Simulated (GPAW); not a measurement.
# CuPt (R-3m) in GPAW: notebook

Aim: see how the results for CuPt move with the level of theory and the settings. Levels: r2SCAN, PBE. Tasks: equation of state, phonons.

Everything below comes from runs of GPAW 26.7.0. Logs are shortened: lines on timing, memory, paths and dates and some standing lists are left out, and cuts for length are marked. The log counts tension as positive stress, the text compression.

### Step 1. The crystal as given

It takes space group R-3m (No. 166, trigonal). The conventional cell has a = 2.725 Å, b = 2.725 Å, c = 12.733 Å, α = 90.00°, β = 90.00°, γ = 120.00°. Around Pt (site symmetry -3m) lie 6 Cu at 2.64 Å and 6 Pt at 2.72 Å. Around Cu (site symmetry -3m) lie 6 Pt at 2.64 Å and 6 Cu at 2.72 Å.

The cell comes from a database or a generator and needn't be the stable form of this composition.

### Step 2. Equation of state, r2SCAN

File run.py:

```python
from ase import Atoms
from ase.eos import EquationOfState
from ase.io import Trajectory
from ase.units import GPa
from ase.parallel import parprint
from gpaw import GPAW, PW

atoms = Atoms(['Pt', 'Cu'],
              cell=[[1.3622969706, 0.7865225227, 4.24445499],
                    [-1.3622969706, 0.7865225227, 4.24445499],
                    [0.0, -1.5730450454, 4.24445499]],
              scaled_positions=[[0.5, 0.5, 0.5],
                                [0.0, 0.0, 0.0]],
              pbc=True)

traj = Trajectory('eos.traj', 'w')
volumes, energies = [], []
for x in [0.94, 0.96, 0.98, 1.0, 1.02, 1.04, 1.06]:
    a = atoms.copy()
    a.set_cell(atoms.cell * x**(1 / 3), scale_atoms=True)
    calc = GPAW(mode=PW(600),
                xc='MGGA_X_R2SCAN+MGGA_C_R2SCAN',
                kpts={'size': (8, 8, 8), 'gamma': True},
                occupations={'name': 'fermi-dirac', 'width': 0.05},
                nbands=26,
                convergence={'density': 1e-05, 'energy': 1e-05},
                maxiter=150,
                txt=f'eos-{x:.2f}.txt')
    a.calc = calc
    energies.append(a.get_potential_energy(force_consistent=True))
    volumes.append(a.get_volume())
    p = -a.get_stress()[:3].mean() / GPa
    calc.write(f'eos-{x:.2f}.gpw')
    traj.write(a)
    parprint(f'{x:.2f} {volumes[-1]:10.4f} A^3 {energies[-1]:14.6f} eV {p:9.3f} GPa', flush=True)

v0, e0, B = EquationOfState(volumes, energies, eos='birchmurnaghan').fit()
parprint(f'V0 = {v0:.4f} A^3, E0 = {e0:.6f} eV, B0 = {B / GPa:.2f} GPa')
```

Potentials or basis: GPAW PAW data sets (gpaw-data 1.2.1), pw.

On the command line:

```console
$ OMP_NUM_THREADS=1 mpirun -n 4 gpaw python run.py
```

The log of the run:

```text
__  _  _
 | _ |_)|_||  |
 |__||  | ||/\| - 26.7.0

Input parameters:
  mode=PW(ecut=600.0),
  convergence={'density': 1e-05, 'energy': 1e-05},
  kpts=MonkhorstPack(size=(8, 8, 8), gamma=True),
  maxiter=150,
  nbands=26,
  occupations=Occupations(name='fermi-dirac', width=0.05),
  xc=XC(name='MGGA_X_R2SCAN+MGGA_C_R2SCAN')

Diagonalizing LCAO Hamiltonian
Converting LCAO to pw mode

       Pt

       Cu

Atoms  # Å, Bohr magnetons
|   | symbol |        x |        y |        z |    initial magnetic moments |
|---|--------|----------|----------|----------|-----------------------------|
| 0 |     Pt | 0.000000 | 0.000000 | 6.236714 | ( 0.0000,  0.0000,  0.0000) |
| 1 |     Cu | 0.000000 | 0.000000 | 0.000000 | ( 0.0000,  0.0000,  0.0000) |

Unit cell  # Å
| periodic |         x |         y |        z |  lengths |    angles |
|----------|-----------|-----------|----------|----------|-----------|
|      yes |  1.334487 |  0.770467 | 4.157809 | 4.434169 | 35.029996 |
|      yes | -1.334487 |  0.770467 | 4.157809 | 4.434169 | 35.029996 |
|      yes |  0.000000 | -1.540933 | 4.157809 | 4.434169 | 35.029996 |

Number of symmetries: 12
Symmetry operations  # r_c * U_cc + t_c -> r_c
|    | kind |            matrix            |
|----|------|------------------------------|
|  0 |  E   |  1, 0, 0,  0, 1, 0,  0, 0, 1 |
|  1 |  σ   |  1, 0, 0,  0, 0, 1,  0, 1, 0 |
|  2 |  σ   |  0, 1, 0,  1, 0, 0,  0, 0, 1 |
|  3 |  C3  |  0, 1, 0,  0, 0, 1,  1, 0, 0 |
|  4 |  C3  |  0, 0, 1,  1, 0, 0,  0, 1, 0 |
|  5 |  σ   |  0, 0, 1,  0, 1, 0,  1, 0, 0 |
|  6 |  C2  |  0, 0,-1,  0,-1, 0, -1, 0, 0 |
|  7 |  S6  |  0, 0,-1, -1, 0, 0,  0,-1, 0 |
|  8 |  S6  |  0,-1, 0,  0, 0,-1, -1, 0, 0 |
|  9 |  C2  |  0,-1, 0, -1, 0, 0,  0, 0,-1 |
| 10 |  C2  | -1, 0, 0,  0, 0,-1,  0,-1, 0 |
| 11 |  i   | -1, 0, 0,  0,-1, 0,  0, 0,-1 |

BZ-sampling:
  Number of BZ points: 512
  Number of IBZ points: 65

  Monkhorst-Pack size: [8, 8, 8]
  Monkhorst-Pack shift: [0.0625, 0.0625, 0.0625]

K-points  # in reciprocal-cell coordinates
|     |                                coordinates |     weight |
|-----|--------------------------------------------|------------|
|   0 | (  0.00000000,   0.00000000,   0.00000000) | 0.00195312 |
|   1 | (  0.12500000,   0.00000000,  -0.12500000) | 0.01171875 |
|   2 | (  0.12500000,   0.00000000,   0.00000000) | 0.01171875 |
|   3 | (  0.12500000,   0.12500000,  -0.12500000) | 0.01171875 |
|   4 | (  0.12500000,   0.12500000,   0.00000000) | 0.01171875 |
|   5 | (  0.12500000,   0.12500000,   0.12500000) | 0.00390625 |
|   6 | (  0.25000000,  -0.12500000,  -0.12500000) | 0.01171875 |
|   7 | (  0.25000000,   0.00000000,  -0.25000000) | 0.01171875 |
|   8 | (  0.25000000,   0.00000000,  -0.12500000) | 0.02343750 |
|   9 | (  0.25000000,   0.00000000,   0.00000000) | 0.01171875 |
| ... |                                            |            |
|  64 | (  0.50000000,   0.50000000,   0.50000000) | 0.00195312 |

Plane wave coefficients: 881
Cutoff: 600.0 eV

Spin-components: 1 (collinear spins)
Bands:           26
Projectors:      12
Spin-degeneracy: 2
Datatype:        complex128

Parallelization:
  kpt:    4
  domain: 1
  band:   1

Density:
  Valence electrons: 27.0
  Components: 1
  Grid points: [27 27 27]
  Charge: 0.0  # |e|

Potential:
  Grid points: [27 27 27]

species:
  Pt:
    name:    Platinum
    Z:       78.0
    valence: 16
    core:    62
    charge:  0.0  # [|e|]
    compensation charges:
      type: gauss
      rc: 0.41  # [Å]
      lmax: 2
    cutoffs:
      filter: 2.26  # [Å]
      core: 2.26  # [Å]
    projectors
    | kind |    occ | energy [eV] | rcut [Å] |
    |------|--------|-------------|----------|
    |   6s |  1.000 |      -5.628 |    1.307 |
    |   5p |  6.000 |     -56.051 |    1.371 |
    |   6p |  0.000 |      -0.845 |    1.371 |
    |   5d |  9.000 |      -6.153 |    1.307 |
    |    s |        |      21.583 |    1.307 |
    |    d |        |      21.058 |    1.307 |

    Using partial waves for Pt as LCAO basis

  Cu:
    name:    Copper
    Z:       29.0
    valence: 11
    core:    18
    charge:  0.0  # [|e|]
    compensation charges:
      type: gauss
      rc: 0.33  # [Å]
      lmax: 2
    cutoffs:
      filter: 2.06  # [Å]
      core: 2.43  # [Å]
    projectors
    | kind |    occ | energy [eV] | rcut [Å] |
    |------|--------|-------------|----------|
    |   4s |  1.000 |      -4.609 |    1.164 |
    |   4p |  0.000 |      -0.698 |    1.164 |
    |   3d | 10.000 |      -5.039 |    1.058 |
    |    s |        |      22.603 |    1.164 |
    |    p |        |      26.513 |    1.164 |
    |    d |        |      22.172 |    1.058 |

    Using partial waves for Cu as LCAO basis

Reference energy: -545396.814609  # eV

eigensolver:
  PPCG
  Converge bands: occupied
  niter=2

density mixing:
  MSR1-Mixer
  Pratt-step length: 0.05
  Maximum mixing coefficient: 0.75
  Old densities: 10
  SVD Regularization: 0.005
  Good broyden scale: 1.0
  Trust region scale: 1.0
  Backstep threshold: 4.0
  History deletion threshold: 6.0
  Fourier metric: weight=20.0, sigma=0.015

occupation numbers:
  Fermi-Dirac:
    width: 0.0500  # eV

poisson solver:
  ecut: 4800.0  # eV

xc functional:
  name: MGGA_X_R2SCAN+MGGA_C_R2SCAN with 2 nearest neighbor stencil

convergence criteria:
- Maximum integral of absolute [dens]ity change: 1e-05 electrons / valence electron
- Maximum [total energy] change in last 3 cyles: 1e-05 eV / valence electron
- Maximum integral of absolute [eigenst]ate change: 4e-08 eV^2 / valence electron
maximum number of iterations: 150

SCF iterations
|iter     | |      energy | eigst |  dens |
|---------|-|-------------|-------|-------|
|iter:   1| |  -36.040503 | +0.08 |       |
|iter:   2| |  -32.299228 | -1.46 | -1.08 |
|iter:   3| |  -32.135412 | -2.77 | -1.27 |
|iter:   4| |  -31.986464 | -2.30 | -1.42 |
|iter:   5| |  -31.993340 | -3.01 | -1.97 |
|iter:   6| |  -31.987272 | -3.77 | -2.19 |
|iter:   7| |  -31.987407 | -3.56 | -2.41 |
|iter:   8| |  -31.987798 | -4.48 | -2.84 |
|iter:   9| |  -31.987725 | -5.35 | -3.09 |
|iter:  10| |  -31.987733c| -6.54 | -3.87 |
|iter:  11| |  -31.987733c| -7.34 | -4.21 |
|iter:  12| |  -31.987733c| -8.43c| -4.86 |
|iter:  13| |  -31.987733c| -8.11c| -5.30c|

Converged in 13 steps
Energy contributions relative to reference atoms: (reference = -545396.814609)

Energy contributions:
  Kinetic:          13.785093
  Coulomb:         -14.408412
  Zero:             -0.514984
  External:          0.000000
  Xc:              -30.842792
  Entropy:          -0.013276
  Spinorbit:         0.000000
  ----------------------------
  Free energy:     -31.994371
  Extrapolated:    -31.987733

dipole moment: (0.000000, -0.000000, -26.817340)  # |e|*Ang

Fermi level: 10.697
Eigenvalues  # (at kpt = [0.000, 0.000, 0.000])
| band index |      eig [eV] | occ [0-2] |
|------------|---------------|-----------|
|          0 |       -43.394 |     2.000 |
|        ... |               |           |
|          6 |         6.669 |     2.000 |
|          7 |         7.637 |     2.000 |
|          8 |         7.637 |     2.000 |
|          9 |         7.870 |     2.000 |
|         10 |         8.800 |     2.000 |
|         11 |         8.800 |     2.000 |
|         12 |        10.378 |     1.997 |
|         13 |        10.378 |     1.997 |
|         14 |        10.708 |     0.893 |
|         15 |        17.529 |     0.000 |
|         16 |        27.549 |     0.000 |
|         17 |        30.888 |     0.000 |
|         18 |        31.244 |     0.000 |
|         19 |        31.244 |     0.000 |
|         20 |        35.856 |     0.000 |
|         21 |        35.856 |     0.000 |
|        ... |               |           |
|         25 |        38.217 |     0.000 |

No gap
No difference between direct/indirect transitions

Stress tensor  # eV/Ang^3
|         x |         y |         z |
|-----------|-----------|-----------|
| -0.113041 |  0.000000 | -0.000000 |
|  0.000000 | -0.113041 | -0.000000 |
|  0.000000 | -0.000000 | -0.102297 |

# Writing to eos-0.94.gpw (mode='')
```

Run time: 11 min. Hardware: 4 MPI ranks of Arm Neoverse V1, shared host; peak memory 0.72 GiB.

What came out:

```yaml
Equilibrium_volume: "13.75 Å³/atom (rough: see the caveat)"
Bulk_modulus_at_fixed_shape_and_positions: 212 GPa (rough)
```

Energy against volume, from the lowest point:
```
volume (Å³/atom)  energy (meV/atom)
          12.825              47.26
          13.098              22.29
          13.371               6.90
          13.644               0.00
          13.916               0.66
          14.189               7.97
          14.462              21.18
```

Caveat: with these Cu and Au data sets, volumes or pressures lay over 1.5 % or 2 GPa off other programs in two to four cells of ten; the cell was scaled at fixed shape and fractional positions, which overstates the stiffness of a crystal with free parameters, most of all of layers and chains; the PAW data sets were made with another functional, which shifts forces and pressure a little; the program warned that so skewed a cell can give wrong results.

(Continued in part 2 of 2.)
